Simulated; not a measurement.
# CH6BBrOSi: a spread of methods and bases, part 2 of 2

Gaussian basis; the settings change from run to run. Earlier steps stand in the parts before.

## (7) PBE0/cc-pVTZ-DK

Options: coordinates scaled by 0.92, D3(BJ) dispersion.

The input, in.yaml:

```yaml
crystal:
  periodic: [false, false, false]
  atoms:
    - {symbol: B, position_ang: [-0.927613, 1.241881, 0.939633]}
    - {symbol: O, position_ang: [0.252987, 0.884665, 0.783225]}
    - {symbol: C, position_ang: [0.738679, 0.301249, -0.253390]}
    - {symbol: Si, position_ang: [0.294224, -1.388191, -0.355742]}
    - {symbol: Br, position_ang: [0.253176, 1.079547, -1.816566]}
    - {symbol: H, position_ang: [-1.163811, 1.657287, 1.928760]}
    - {symbol: H, position_ang: [-1.665881, 1.135226, 0.131657]}
    - {symbol: H, position_ang: [1.730890, 0.439126, -0.229356]}
    - {symbol: H, position_ang: [-1.063752, -1.451486, -0.464097]}
    - {symbol: H, position_ang: [0.908725, -1.943696, -1.438115]}
    - {symbol: H, position_ang: [0.702542, -2.008138, 0.792759]}
basis:
  gaussian: {orbitals: cc-pVTZ-DK}
hamiltonian: {xc: {name: PBE0}, dispersion: d3bj}
output: {forces: true}
```

The run is started by

```console
dft run in.yaml --threads 4 --pin off --events-out ev --progress --plain --max-ram 10444MiB
```

The program printed, cut to the lines that bear on the results:

```text
Functional definition: PBE0
  name "PBE0"
  cite "Adamo & Barone, J. Chem. Phys. 110, 6158 (1999) doi:10.1063/1.478522"
  cite "Perdew, Burke & Ernzerhof, Phys. Rev. Lett. 77, 3865 (1996) doi:10.1103/PhysRevLett.77.3865"
  parent pbe
[...]
1617 factors; their error is unknown
[...]
mean field -82658.60093567 eV, -3037.6475563737 hartree, gradient 2.1e-5 eV, S^2 0.000000; 0 other end points of the search recorded, 0 dependent functions left out
[...]
reference -82658.60096883 eV, -3037.6475575925 hartree; 37, 37 occupied and 214, 214 virtual orbitals, 1617 factors
Total energy: -82658.86744844 eV, -3037.6573505375 hartree
Relativity: scalar
Atom 0 at    -0.927613     1.241881     0.939633 Å, force    -3.602415     1.350207     0.958585 eV/Å
Atom 1 at     0.252987     0.884665     0.783225 Å, force     3.444206     0.742407     3.984666 eV/Å
Atom 2 at     0.738679     0.301249    -0.253390 Å, force     0.832585    -0.743207    -1.676719 eV/Å
Atom 3 at     0.294224    -1.388191    -0.355742 Å, force    -0.005127    -1.401485    -0.106440 eV/Å
Atom 4 at     0.253176     1.079547    -1.816566 Å, force    -0.924823     1.720426    -3.661764 eV/Å
Atom 5 at    -1.163811     1.657287     1.928760 Å, force    -0.857034     1.150849     2.638434 eV/Å
Atom 6 at    -1.665881     1.135226     0.131657 Å, force    -2.051980    -0.239900    -2.047446 eV/Å
Atom 7 at     1.730890     0.439126    -0.229356 Å, force     3.950305     0.209809    -0.002799 eV/Å
Atom 8 at    -1.063752    -1.451486    -0.464097 Å, force    -2.917951    -0.137971    -0.219236 eV/Å
Atom 9 at     0.908725    -1.943696    -1.438115 Å, force     1.296501    -1.273352    -2.314298 eV/Å
Atom 10 at     0.702542    -2.008138     0.792759 Å, force     0.835733    -1.377782     2.447016 eV/Å
Dipole moment:     0.181693    -0.190916     0.019517 e Å
```

Wall time 5 s (4 threads of Arm Neoverse V2, shared host); peak memory 0.88 GiB.

Largest force 5.319 eV/Å, dipole 1.27 D.

## (8) r2SCAN0/aug-cc-pVDZ

Set apart from the defaults: D3(BJ) with three-body dispersion.

The input, in.yaml:

```yaml
crystal:
  periodic: [false, false, false]
  atoms:
    - {symbol: B, position_ang: [-1.008275, 1.349870, 1.021340]}
    - {symbol: O, position_ang: [0.274986, 0.961592, 0.851332]}
    - {symbol: C, position_ang: [0.802912, 0.327445, -0.275424]}
    - {symbol: Si, position_ang: [0.319809, -1.508903, -0.386676]}
    - {symbol: Br, position_ang: [0.275192, 1.173420, -1.974528]}
    - {symbol: H, position_ang: [-1.265011, 1.801399, 2.096479]}
    - {symbol: H, position_ang: [-1.810740, 1.233941, 0.143106]}
    - {symbol: H, position_ang: [1.881402, 0.477311, -0.249300]}
    - {symbol: H, position_ang: [-1.156252, -1.577702, -0.504454]}
    - {symbol: H, position_ang: [0.987745, -2.112713, -1.563169]}
    - {symbol: H, position_ang: [0.763632, -2.182759, 0.861695]}
basis:
  gaussian: {orbitals: aug-cc-pVDZ}
hamiltonian: {xc: {name: r2SCAN0}, dispersion: d3bjatm}
output: {forces: true}
```

Launched as before.

The program printed, cut to the lines that bear on the results:

```text
Functional definition: r2SCAN0
  name "r2SCAN0"
  cite "Bursch, Neugebauer, Ehlert & Grimme, J. Chem. Phys. 156, 134105 (2022) doi:10.1063/5.0086040"
  cite "Furness, Kaplan, Ning, Perdew & Sun, J. Phys. Chem. Lett. 11, 8208 (2020) doi:10.1021/acs.jpclett.0c02405"
  cite "Furness, Kaplan, Ning, Perdew & Sun, J. Phys. Chem. Lett. 11, 9248 (2020) doi:10.1021/acs.jpclett.0c03077"
  parent r2scan
[...]
1860 factors; integrals over basis functions are off by at most 8.7e-4 eV
[...]
mean field -81778.00068694 eV, -3005.2860941252 hartree, gradient 2.3e-5 eV, S^2 0.000000; 0 other end points of the search recorded, 0 dependent functions left out
[...]
reference -81778.00071268 eV, -3005.2860950712 hartree; 37, 37 occupied and 149, 149 virtual orbitals, 1860 factors
Total energy: -81778.09384501 eV, -3005.2895176211 hartree
[...]
Atom 1 at     0.274986     0.961592     0.851332 Å, force     0.179781     0.021490     0.074730 eV/Å
Atom 2 at     0.802912     0.327445    -0.275424 Å, force     0.004515    -0.004781    -0.018881 eV/Å
Atom 3 at     0.319809    -1.508903    -0.386676 Å, force    -0.047495    -0.122338     0.018608 eV/Å
Atom 4 at     0.275192     1.173420    -1.974528 Å, force    -0.034581     0.089021    -0.081533 eV/Å
Atom 5 at    -1.265011     1.801399     2.096479 Å, force     0.006012     0.019317     0.054704 eV/Å
Atom 6 at    -1.810740     1.233941     0.143106 Å, force    -0.019451    -0.018627    -0.039449 eV/Å
Atom 7 at     1.881402     0.477311    -0.249300 Å, force     0.079978     0.042464     0.023989 eV/Å
Atom 8 at    -1.156252    -1.577702    -0.504454 Å, force    -0.087240     0.009031    -0.011238 eV/Å
Atom 9 at     0.987745    -2.112713    -1.563169 Å, force     0.040930    -0.022952    -0.068703 eV/Å
Atom 10 at     0.763632    -2.182759     0.861695 Å, force     0.032150    -0.030193     0.081801 eV/Å
Dipole moment:     0.126350    -0.263575     0.081861 e Å
```

Run time: 7 s. Hardware: 4 threads of Arm Neoverse V2, shared host; peak memory 0.7 GiB.

Largest force 0.196 eV/Å, dipole 1.46 D.

## (9) PBE-QIDH/def2-mTZVP

This run has high accuracy, the search for lower states set to full.

in.yaml, as its differences from that of step 8:

```diff
@@ -15,4 +15,6 @@
 basis:
-  gaussian: {orbitals: aug-cc-pVDZ}
-hamiltonian: {xc: {name: r2SCAN0}, dispersion: d3bjatm}
+  gaussian: {orbitals: def2-mTZVP}
+hamiltonian: {xc: {name: PBE-QIDH}}
+accuracy: high
+scf: {lower_state_search: full}
 output: {forces: true}
```

Launched as before.

The program printed, cut to the lines that bear on the results:

```text
Functional definition: PBE-QIDH
  name "PBE-QIDH"
  cite "Brémond, Sancho-García, Pérez-Jiménez & Adamo, J. Chem. Phys. 141, 031101 (2014) doi:10.1063/1.4890314"
  cite "Perdew, Burke & Ernzerhof, Phys. Rev. Lett. 77, 3865 (1996) doi:10.1103/PhysRevLett.77.3865"
[...]
2802 factors; integrals over basis functions are off by at most 4.8e-9 eV
[...]
mean field -81746.82567737 eV, -3004.1404336549 hartree, gradient 4.1e-8 eV, S^2 0.000000; 0 other end points of the search recorded, 0 dependent functions left out
17 core orbitals not correlated: weight in the atoms' cores, before any rotation towards them, 1.000 or more for the frozen orbitals, at most 0.000 for the correlated occupied ones
reference -81746.82567880 eV, -3004.1404337073 hartree; 20, 20 occupied and 101, 101 virtual orbitals, 2802 factors
second order -22.18344084 eV of doubles, -0.00000000 eV of singles
[...]
Atom 1 at     0.274986     0.961592     0.851332 Å, force     0.032264     0.000631     0.018491 eV/Å
Atom 2 at     0.802912     0.327445    -0.275424 Å, force     0.188831    -0.063318    -0.131086 eV/Å
Atom 3 at     0.319809    -1.508903    -0.386676 Å, force    -0.040153    -0.092549     0.052452 eV/Å
Atom 4 at     0.275192     1.173420    -1.974528 Å, force     0.003517     0.038833     0.035646 eV/Å
Atom 5 at    -1.265011     1.801399     2.096479 Å, force     0.032969    -0.067729    -0.177927 eV/Å
Atom 6 at    -1.810740     1.233941     0.143106 Å, force     0.118138     0.019321     0.161615 eV/Å
Atom 7 at     1.881402     0.477311    -0.249300 Å, force    -0.193653    -0.005579     0.033754 eV/Å
Atom 8 at    -1.156252    -1.577702    -0.504454 Å, force     0.125220     0.007912     0.005450 eV/Å
Atom 9 at     0.987745    -2.112713    -1.563169 Å, force    -0.053085     0.052017     0.099273 eV/Å
Atom 10 at     0.763632    -2.182759     0.861695 Å, force    -0.032300     0.061284    -0.106039 eV/Å
Dipole moment:     0.126432    -0.278862     0.059660 e Å
```

Run time: 19 s. Hardware: 4 threads of Arm Neoverse V2, shared host; peak memory 0.72 GiB.

Largest force 0.238 eV/Å, dipole 1.50 D.

## (10) wB97/cc-pVTZ

Set apart from the defaults: charge +1, multiplicity 2, restricted open-shell orbitals.

in.yaml, as its differences from that of step 9:

```diff
@@ -15,6 +15,6 @@
 basis:
-  gaussian: {orbitals: def2-mTZVP}
-hamiltonian: {xc: {name: PBE-QIDH}}
-accuracy: high
-scf: {lower_state_search: full}
+  gaussian: {orbitals: cc-pVTZ}
+total_charge: 1
+magnetization: {spin_polarized: false, initial_magnetization: 1}
+hamiltonian: {xc: {name: wB97}}
 output: {forces: true}
```

The command is unchanged.

The program printed, cut to the lines that bear on the results:

```text
Functional definition: wB97
  name "wB97"
  cite "Chai & Head-Gordon, J. Chem. Phys. 128, 084106 (2008) doi:10.1063/1.2834918"
  cite "Becke, J. Chem. Phys. 107, 8554 (1997) doi:10.1063/1.475007"
[...]
  # The coefficients of nought are those of the uniform gas.
[...]
      + integral(e_c_pw_opposite_spin*poly(b97_u_opposite, 1, cos1, cos2, cos3, cos4))
1552 factors; their error is unknown
481 factors; integrals over basis functions are off by at most 3.9e-5 eV
[...]
mean field -81778.12094862 eV, -3005.2905136606 hartree, gradient 2.7e-5 eV, S^2 0.750000; 6 other end points of the search recorded, 0 dependent functions left out
[...]
reference -81778.12093654 eV, -3005.2905132164 hartree; 37, 36 occupied and 214, 215 virtual orbitals, 1552 factors
Total energy: -81778.12093654 eV, -3005.2905132164 hartree
Atom 0 at    -1.008275     1.349870     1.021340 Å, force    -1.387719     0.593656     0.774839 eV/Å
Atom 1 at     0.274986     0.961592     0.851332 Å, force     1.522686    -1.257286    -1.348544 eV/Å
Atom 2 at     0.802912     0.327445    -0.275424 Å, force    -0.629893     2.980407     0.437681 eV/Å
Atom 3 at     0.319809    -1.508903    -0.386676 Å, force    -0.531507    -2.379327    -0.145822 eV/Å
Atom 4 at     0.275192     1.173420    -1.974528 Å, force     0.280765    -0.528774     0.910894 eV/Å
Atom 5 at    -1.265011     1.801399     2.096479 Å, force     0.028633    -0.003915    -0.216396 eV/Å
Atom 6 at    -1.810740     1.233941     0.143106 Å, force     0.066664    -0.133627    -0.189109 eV/Å
Atom 7 at     1.881402     0.477311    -0.249300 Å, force     0.445033    -0.355162    -0.198522 eV/Å
Atom 8 at    -1.156252    -1.577702    -0.504454 Å, force     0.093302     0.285505    -0.014807 eV/Å
Atom 9 at     0.987745    -2.112713    -1.563169 Å, force     0.022318     0.319457     0.009922 eV/Å
Atom 10 at     0.763632    -2.182759     0.861695 Å, force     0.089719     0.479067    -0.020136 eV/Å
Dipole moment:     0.165745    -0.175470    -0.025380 e Å
```

Wall time 42 s (4 threads of Arm Neoverse V2, shared host); peak memory 1.4 GiB.

Largest force 3.078 eV/Å.

## (11) The runs in one table

```tsv
level	charge	multiplicity	geometry	functions	energy (eV)	time
CAM-B3LYP/aug-cc-pVTZ	0	1	relaxed	385	-81787.397	15 s
BCCD(T)/STO-3G	0	1	relaxed	48	-80808.705	0.75 s
B97/def2-mTZVPP	0	1	relaxed	155	-81778.039	4.3 s
B2PLYP/pcseg-2	0	1	shaken	251	-81767.465	15 s
wB97X-V/pcseg-2	0	1	relaxed	251	-81776.632	62 s
PBE0/cc-pVTZ-DK	0	1	scaled	251	-82658.867	5 s
r2SCAN0/aug-cc-pVDZ	0	1	relaxed	186	-81778.094	7 s
PBE-QIDH/def2-mTZVP	0	1	relaxed	138	-81754.220	19 s
wB97/cc-pVTZ	1	2	relaxed	251	-81778.121	42 s
```

## (12) Results

The summary covers parts 1 to 2.

| quantity | value |
| --- | --- |
| runs | 9 |
| quickest | BCCD(T)/STO-3G, 0.75 s |
| slowest | wB97X-V/pcseg-2, 62 s |
| spread of total energies, same state and geometry | 978.7 eV |
| dipole, same state and geometry | 1.42 to 1.50 D |

In words: Run time spans a factor of 82, from BCCD(T)/STO-3G to wB97X-V/pcseg-2. The jobs differ in tasks and options as well as level. The totals spread over 979 eV; they can't be compared across methods or bases. At the PBE0-D4/def2-TZVP geometry and in the same state, the sound runs without point charges leave forces up to 0.36 eV/Å (wB97X-V/pcseg-2), against 5.3 eV/Å where the atoms were moved. At that geometry and state the dipole changes by 5 % between the lowest and highest value.
